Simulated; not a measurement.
# AlNi: antiphase boundaries

This session works out the energy of an antiphase boundary, starting from AlNi.

Program: an electronic-structure code. Level of theory: DFT PBE, scalar-relativistic, plane waves, PAW. These are calculated values, not measurements.

2 further runs of the same task are left out: 2 set aside as unsound or not needed.

## Step 1: Starting point

It takes space group Pm-3m (No. 221, cubic). Conventional cell: a = 2.893 Å, b = 2.893 Å, c = 2.893 Å, α = 90.00°, β = 90.00°, γ = 90.00°. Al (site symmetry m-3m) is surrounded by 8 Ni at 2.51 Å. Ni (site symmetry m-3m) is surrounded by 8 Al at 2.51 Å.

Structure file:

```xyz
2
Lattice="2.8931 0.0000 0.0000 0.0000 2.8931 0.0000 0.0000 0.0000 2.8931" Properties=species:S:1:pos:R:3 pbc="T T T"
Al    0.0000    0.0000    0.0000
Ni    1.4465    1.4465    1.4465
```

This cell was relaxed beforehand with the same method: volume 12.11 Å³/atom, gap on the mesh none (metal).

## Step 2: The bulk in the plane's own cell

The same crystal, re-cut so that c stands normal to the (110) plane; its mesh matches that of the cells to come, so errors of the mesh cancel.

Input file input.yaml:

```yaml
crystal:
  lattice:
    - [2.8930835334, 0.0, 0.0]
    - [0.0, 4.0914379701, 0.0]
    - [0.0, 0.0, 4.0914379701]
  atoms:
    - { symbol: Al, position: [0.0, 0.0, 0.0] }
    - { symbol: Al, position: [0.0, 0.5, 0.5] }
    - { symbol: Ni, position: [0.5, 0.5, 1.0] }
    - { symbol: Ni, position: [0.5, 1.0, 0.5] }
basis:
  ecutwfc: 420
kpoints:
  mp_grid: { grid: [12, 8, 8] }
hamiltonian:
  xc: pbe
scf:
  occupations: { method: gaussian, width: 0.1 }
output:
  forces: true
  stress: true
  eigenvalues: true
```

Started as:

```
dft run input.yaml --threads 2 --pin off --max-ram 5120MiB --backend cpu --events-out ev --progress --plain --runs-dir out
```

The log of the run, cut to the lines that bear on the results:

```text
Warning: RAYON_NUM_THREADS=2 ignored (pool sized by the plan → 2); use --threads N
[...]
Pseudopotentials: kind: paw
Pseudopotential: Al, paw, valence charge 3, recommended cutoff 420 eV (normal), Al.paw
Pseudopotential: Ni, paw, valence charge 18, recommended cutoff 420 eV (normal), Ni.paw
Functional definition: PBE
[...]
Crystal: 4 atoms, lattice volume = 48.430 Å³
Basis set: ecut = 420 eV, 929 PW (Γ), exchange–correlation on 40×60×60 points (8 copies of the dense FFT grid, shifted against one another)
Bands: 26, of which v1, the nominal top of the filled ones, is band 21 counted from 1 (20 counted from 0)
Symmetry: 32 space group operations
Space group: Pm-3m (ITA 221), of the structure as read, at distance tolerance 3.6e-5 Å
[...]
SCF converged after 6 iterations
Free energy (F): -12757.065638 eV
[...]
E sigma→0 (E₀):  -12757.061018 eV
Entropy (-TS):   -0.009241 eV (-2.310 meV/atom)
Fermi energy:    13.785169 eV
[...]
--- Forces (eV/Å), atoms counted from 1 ---
  atom   1  Al     0.00000000     0.00000000    -0.00000000
  atom   2  Al     0.00000000    -0.00000000    -0.00000000
  atom   3  Ni    -0.00000000     0.00000000    -0.00000000
  atom   4  Ni    -0.00000000     0.00000000     0.00000000
[...]
--- Stress (GPa, compression-positive) ---
       -0.202309       0.000000       0.000000
        0.000000       0.113823       0.000000
       -0.000000       0.000000       0.113823
  P = ⅓ Tr σ = 0.0084 GPa (0.084 kbar)
--- Band table (eV; the first three rows and the last of 105) ---
[... band rows left out ...]
[...]
```

Wall time 6.3 s (2 threads of Intel Xeon Platinum 8259CL at 2.50GHz (Skylake/Cascade Lake), shared host); peak memory 0.46 GiB.

## Step 3: A bulk reference on a matched mesh

The same crystal, re-cut to the cell of the runs to come, so that errors of the mesh cancel.

input.yaml: that of step 2 with these lines changed.

```diff
@@ -13,3 +13,3 @@
 kpoints:
-  mp_grid: { grid: [12, 8, 8] }
+  mp_grid: { grid: [21, 12, 16] }
 hamiltonian:
```

Started as:

```
dft run input.yaml --threads 2 --pin off --max-ram 5120MiB --backend cpu --events-out ev --progress --plain --runs-dir out
```

The log of the run, cut to the lines that bear on the results:

```text
Warning: crystal.symmetry: narrowed to the stabiliser of the k-point mesh — unitary ops 32 → 16; excluded 16 operations that carry a point of the 21×12×16 mesh (shift [0, 0, 0]) off the mesh (the run samples exactly the mesh kpoints.mp_grid names, as under crystal.symmetry.detect: false, [...]
Warning: RAYON_NUM_THREADS=2 ignored (pool sized by the plan → 2); use --threads N
[...]
[... 3 set-up lines as earlier in the session ...]
[...]
E sigma→0 (E₀):  -12757.060872 eV
Entropy (-TS):   -0.008562 eV (-2.140 meV/atom)
Fermi energy:    13.769973 eV
[...]
--- Forces (eV/Å), atoms counted from 1 ---
  atom   1  Al    -0.00000000     0.00000000     0.00000000
  atom   2  Al     0.00000000     0.00000000     0.00000000
  atom   3  Ni     0.00000000    -0.00000000     0.00000000
  atom   4  Ni    -0.00000000    -0.00000000     0.00000000
[...]
--- Stress (GPa, compression-positive) ---
       -0.038101      -0.000000       0.000000
       -0.000000       0.009073       0.000000
        0.000000       0.000000       0.031407
  P = ⅓ Tr σ = 0.0008 GPa (0.008 kbar)
--- Band table (eV; the first three rows and the last of 693) ---
[... band rows left out ...]
[...]
```

Run time: 27 s. Hardware: 2 threads of Intel Xeon Platinum 8259CL at 2.50GHz (Skylake/Cascade Lake), shared host; peak memory 0.9 GiB.

## Step 4: Building the (110) antiphase boundary, species swapped

The upper half of the cell takes the other sublattice, which makes two boundaries. Atoms and height relax; energies count from the bulk on a matched mesh, -3189.2653 eV an atom.

The cell holds 8 Al, 8 Ni: a = 2.893 Å, b = 4.091 Å, c = 16.366 Å, α = 90.00°, β = 90.00°, γ = 90.00°.

## Step 5: Relaxation

Input file input.yaml:

```yaml
crystal:
  lattice:
    - [2.8930835334, 0.0, 0.0]
    - [0.0, 4.0914379701, 0.0]
    - [0.0, 0.0, 16.3657518803]
  atoms:
    - { symbol: Al, position: [0.0, 0.0, 0.0] }
    - { symbol: Al, position: [0.0, 0.5, 0.125] }
    - { symbol: Ni, position: [0.5, 0.5, 0.25] }
    - { symbol: Ni, position: [0.5, 0.0, 0.125] }
    - { symbol: Al, position: [0.0, 0.0, 0.25] }
    - { symbol: Al, position: [0.0, 0.5, 0.375] }
    - { symbol: Al, position: [0.5, 0.5, 0.5] }
    - { symbol: Ni, position: [0.5, 1.0, 0.375] }
    - { symbol: Ni, position: [0.0, 0.0, 0.5] }
    - { symbol: Ni, position: [0.0, 0.5, 0.625] }
    - { symbol: Al, position: [0.5, 0.5, 0.75] }
    - { symbol: Al, position: [0.5, 0.0, 0.625] }
    - { symbol: Ni, position: [0.0, 1.0, 0.75] }
    - { symbol: Ni, position: [0.0, 0.5, 0.875] }
    - { symbol: Ni, position: [0.5, 0.5, 0.0] }
    - { symbol: Al, position: [0.5, 0.0, 0.875] }
basis:
  ecutwfc: 420
kpoints:
  mp_grid: { grid: [12, 8, 2] }
hamiltonian:
  xc: pbe
scf:
  occupations: { method: gaussian, width: 0.1 }
output:
  forces: true
  stress: true
  eigenvalues: true
  populations: true
  write_density: true
  write_potential: true
  elf: true
  volumetric_format: npy
relax:
  adjacent_minimum: "off"
  f_tol: 0.02
  max_steps: 45
  cell: { fix: [a, b, alpha, beta, gamma], stress_tol: 0.1 }
```

Started as:

```
dft run input.yaml --threads 2 --pin off --max-ram 5120MiB --backend cpu --events-out ev --progress --plain --runs-dir out
```

The log of the run, cut to the lines that bear on the results:

```text
Warning: RAYON_NUM_THREADS=2 ignored (pool sized by the plan → 2); use --threads N
[...]
[... 4 set-up lines as earlier in the session ...]
[...]
Crystal: 16 atoms, lattice volume = 193.719 Å³
[...]
relax step   5: F+E_penalty+E_count = -51027.19448214 eV  Δ(F+E_penalty+E_count) = -1.335e-4 eV  max|allowed force component| = 6.342e-4 eV/Å  Δτ_max = 0.0015 Å  P = -1.214 GPa  Ω = 197.130 Å³  energy of the carried Pulay correction = -1.331e-3 eV  fix = [a, b, alpha, beta, gamma]  [...]
SCF iter   2: F=—  HF=-51027.195764 eV  |F-HF|=—  |Δ(HF+E_count)|=   9.87e-4  Δρ=2.30e-4  dr2=2.26e-6  ethr=5.09e-9  ⟨swp⟩=2.0  Hψ=11173  notcnv=0
```

(Continued in part 2 of 2.)
